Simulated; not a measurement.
This script for a surface slab of MgCu₃, space group I4/mmm with the program, Python API holds a mistake.

The script reads `POSCAR`:
```text
MgCu3
1.0
  -1.85902976    1.85902976    3.72782754
   1.85902976   -1.85902976    3.72782754
   1.85902976    1.85902976   -3.72782754
Mg Cu
1 3
Direct
   0.00000000    0.00000000    0.00000000
   0.50000000    0.50000000    0.00000000
   0.75000000    0.25000000    0.50000000
   0.25000000    0.75000000    0.50000000
```

`run_slab.py`
```python
import dft as az
from ase.build import surface
from ase.io import read
import numpy as np

atoms = read("POSCAR", format="vasp")
slab = surface(atoms, (1, 0, 0), 2, vacuum=6.0)
slab.pbc = True

print(slab.get_chemical_formula(), "area {:.3f} A^2, cell height {:.2f} A".format(np.linalg.norm(np.cross(slab.cell[0], slab.cell[1])), slab.cell[2, 2]))


def settings(structure):
    return (
        az.Crystal.from_ase(structure).calculation()
        .functional("r2scan", dispersion="d3bjatm")
        .basis(600)
        .occupations("fermi_dirac")
        .correlation("mp2")
    )


job = settings(slab).kpoints(5, 5, 1).electric_field(axis=3, dipole_correction=True).potential().forces()
out = job.run(threads=1, backend="cpu")
r = out.report

print(f"slab free energy {r['free_energy_ev']:.4f} eV, Fermi level {r['fermi_energy_ev']:.3f} eV")
for key, value in r["work_function"].items():
    if isinstance(value, float):
        print(f"{key:34s} {value:12.5f}")

bulk = settings(atoms).kpoints(8, 8, 8).run(threads=1, backend="cpu").report
excess = r["free_energy_ev"] - bulk["free_energy_ev"] * len(slab) / len(atoms)
area = np.linalg.norm(np.cross(slab.cell[0], slab.cell[1]))
print(f"mean surface energy {excess / (2 * area) * 16.02177:.3f} J/m^2 ({1000 * excess / (2 * area):.1f} meV/A^2)")

print("z (A) and force along z (eV/A)")
for site, force in sorted(zip(out.lattice.sites, r["forces_ev_ang"]), key=lambda pair: pair[0].position_ang[2]):
    print(f"{site.symbol:3s} {site.position_ang[2]:8.3f} {force[2]:9.4f}")
```

`python run_slab.py` gives:
```text
Cu6Mg2 area 15.488 A^2, cell height 17.82 A
Traceback (most recent call last):
  File "run_slab.py", line 24, in <module>
    out = job.run(threads=1, backend="cpu")
  ...
dft.RefusalError: invalid value for `correlation`: it needs basis.gaussian or hamiltonian.integrals
```
(Library frames cut from the traceback.)

Why does it end like this?

The fault: a wavefunction method is asked of a plane-wave crystal. The correction:

```diff
--- before
+++ after
@@ -18,3 +18,2 @@
         .occupations("fermi_dirac")
-        .correlation("mp2")
     )
```

After the fix:

Running `python run_slab.py` prints:
```text
Cu6Mg2 area 15.488 A^2, cell height 17.82 A
RunWarning: efield: at this solve's end the planar-averaged density reaches 7.27e-5 e/Å³ inside the ramp window [0.8939, 0.1061] (bound 1e-5 e/Å³); the window's nearer edge stands 4.11 Å from this solve's nearest atom along the axis. Its work functions, free energy, forces, stress, dipole, levels and responses can be [...]
RunWarning: The output density's exchange-correlation potential varies sharply where the density is thin. Do not read a vacuum level from v_tot or v_xc, or from such a field of the output density. On a cell that repeats whose density bears no net charge and no dipole along the vacuum's axis use v_es (v_loc + v_h of [...]
slab free energy -43638.4288 eV, Fermi level 2.948 eV
ramp_position                           0.95000
ramp_width                              0.10000
amplitude_v_ang                         0.00000
dipole_field_v_ang                     -0.04193
dipole_moment_e_ang                    -0.06397
phi_plus_ev                             4.14093
phi_minus_ev                            3.39285
vacuum_level_plus_ev                    7.08853
vacuum_level_minus_ev                   6.34046
flatness_plus_ev_ang                    0.00231
flatness_minus_ev_ang                   0.00780
ramp_density_extremum_e_ang3            0.00007
ramp_density_minimum_e_ang3             0.00000
ramp_density_bound_e_ang3               0.00001
ramp_density_effective_e_ang3           0.00007
plane_spacing_ang                       0.12377
mean surface energy 1.875 J/m^2 (117.0 meV/A^2)
z (A) and force along z (eV/A)
Mg     6.000   -0.2728
Cu     6.832    0.6111
Cu     7.664   -0.2395
Cu     8.495   -0.0177
Mg     9.327    0.2187
Cu    10.159    0.6356
Cu    10.991    0.0936
Cu    11.823   -1.0289
```
(Warnings from the package without file and line, shortened.)

Absolute energies stand on the zero of these potentials, so only differences at equal settings mean something. A total without «per atom» is that of the whole cell that was run. The run is spin-unpolarised. Dispersion corrections can be off by several per cent in the lattices of metals, and by several GPa in the pressure at a fixed cell. The density doesn't vanish in the vacuum (a short gap or a low cutoff), which blurs the vacuum level. The mesh is modest for a metal, so energies can be off by several to tens of meV an atom and pressures by half a GPa or more; differences at equal mesh fare better. Only differences from the Fermi energy are physical; the zero of the scale is a convention. This cell is a computed structure, which may not be the phase found in nature. The slab is thin and cut from the structure as given; a cut can leave two unlike or polar faces, and the surface energy is then their mean. Miller indices refer to the vectors of the cell as typed, and the lattice isn't relaxed for this functional, so relaxation and surface energy can hold strain. Hardware and time: 110 s on 1 thread of Arm Neoverse V2, on a shared host, peak memory 1.6 GiB.
